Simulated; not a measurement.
# NiPt3: a trial structure relaxed, part 2 of 2

Aim: relax NiPt3 from this start, structure listed in a database for this formula (Pm-3m, No. 221), and see where it ends.

DFT r2SCAN, scalar-relativistic, plane waves, PAW.

**4. Changing settings: ecutwfc left out**

input.yaml reads:

```yaml
crystal:
  lattice:
    - [3.8517057023, 0.0, 0.0]
    - [0.0, 3.8517057023, 0.0]
    - [0.0, 0.0, 3.8517057023]
  atoms:
    - { symbol: Ni, position: [0.0, 0.0, 0.0], spin: 1.12 }
    - { symbol: Pt, position: [0.0, 0.5, 0.5], spin: 0.31 }
    - { symbol: Pt, position: [0.5, 0.0, 0.5], spin: 0.31 }
    - { symbol: Pt, position: [0.5, 0.5, 0.0], spin: 0.31 }
kpoints:
  mp_grid: { grid: [12, 12, 12] }
hamiltonian:
  xc: r2scan
scf:
  occupations: { method: gaussian, width: 0.1 }
output:
  forces: true
  eigenvalues: true
  stress: true
magnetization:
  spin_polarized: true
```

Started as:

```console
> dft run input.yaml --threads 1 --pin off --max-ram 2560MiB --backend cpu --events-out ev --progress --plain --runs-dir out
```

What it wrote, shortened:

```text
Warning: RAYON_NUM_THREADS=1 ignored (pool sized by the plan → 1); use --threads N
[...]
Pseudopotentials: kind: paw
Pseudopotential: Ni, paw, valence charge 18, recommended cutoff 500 eV (meta_gga), Ni.paw
Pseudopotential: Pt, paw, valence charge 18, recommended cutoff 500 eV (meta_gga), Pt.paw
Functional definition: r2SCAN
[...]
Crystal: 4 atoms, lattice volume = 57.143 Å³
Basis set: ecut = 500 eV, 1419 PW (Γ), exchange–correlation on 120×120×120 points (64 copies of the dense FFT grid, shifted against one another)
Bands: 45, of which v1, the nominal top of the filled ones, is band 36 counted from 1 (35 counted from 0)
Symmetry: 48 space group operations
Space group: Pm-3m (ITA 221), of the structure as read, at distance tolerance 3.9e-5 Å
Magnetic group: BNS 221.92 (UNI 1594), of the structure as read, at distance tolerance 3.9e-5 Å
k-points: 84 of 1728
[...]
Starting moments: Σ|m| = 2.05 μB on 4 of 4 sites
[...]
Absolute magnetization: 1.8118 μB (∫|ρ↑−ρ↓|, with the PAW one-centre terms)
Spin contamination: 0.0503 ħ² per cell (⟨S²⟩ above its minimum at these occupations)
Per-site moments (μB) at R_I (Å): [(1.0230450243683435, 1.12347147875788), (0.22311532413856827, 1.12347147875788), (0.22311532413856866, 1.12347147875788), (0.2231153241385681, 1.12347147875788)]
Free energy (F): -43455.994561 eV
[...]
E sigma→0 (E₀):  -43455.977799 eV
Entropy (-TS):   -0.033524 eV (-8.381 meV/atom)
Fermi energy:    21.763158 eV
[...]
--- Forces (eV/Å), atoms counted from 1 ---
  atom   1  Ni    -0.00000000     0.00000000    -0.00000000
  atom   2  Pt     0.00000000     0.00000000     0.00000000
  atom   3  Pt     0.00000000    -0.00000000     0.00000000
  atom   4  Pt     0.00000000    -0.00000000    -0.00000000
[...]
--- Stress (GPa, compression-positive) ---
       -0.004543      -0.000000       0.000000
       -0.000000      -0.004543       0.000000
        0.000000       0.000000      -0.004543
  P = ⅓ Tr σ = -0.0045 GPa (-0.045 kbar)
--- Band table (eV; the first three rows and the last of 168) ---
[...]
```

Run time: 3.6 min. Hardware: 1 thread of Arm Neoverse V1, shared host; peak memory 1.1 GiB.

```
    run     ending  energy change  pressure (GPa)  gap (eV)  abs. moment (μB)  force (eV/Å)  cycles     time
 step 3  converged              0             0.0      0.00              1.81          0.00       -  7.5 min
variant  converged   0.0 meV/atom             0.0      0.00              1.81          0.00      21  3.6 min
```

The changed keys (ecutwfc) make no visible difference here (energy 0.0 meV/atom).

**5. Results**

What follows sums up all 2 parts. Changes of volume or cell count from the first structure of part 1.

Formation energies count from the elements, computed with the same settings in runs not shown here.

```
                          quantity                                                                      value
                              cell  a = 3.852 Å, b = 3.852 Å, c = 3.852 Å, α = 90.00°, β = 90.00°, γ = 90.00°
                       space group                                                            Pm-3m (No. 221)
                            volume                                                              14.29 Å³/atom
                   gap on the mesh                                                               none (metal)
formation energy from the elements                                                             -0.079 eV/atom
                    largest moment                                                                    1.02 μB
```

The space group stayed Pm-3m, and from the first guess the volume went from 14.32 to 14.29 Å³/atom. With -0.08 eV/atom it lies under the elements, which doesn't yet make it stable against other compounds of them. The magnetic state reached may not be the lowest one. Spin-orbit coupling is left out for Pt.
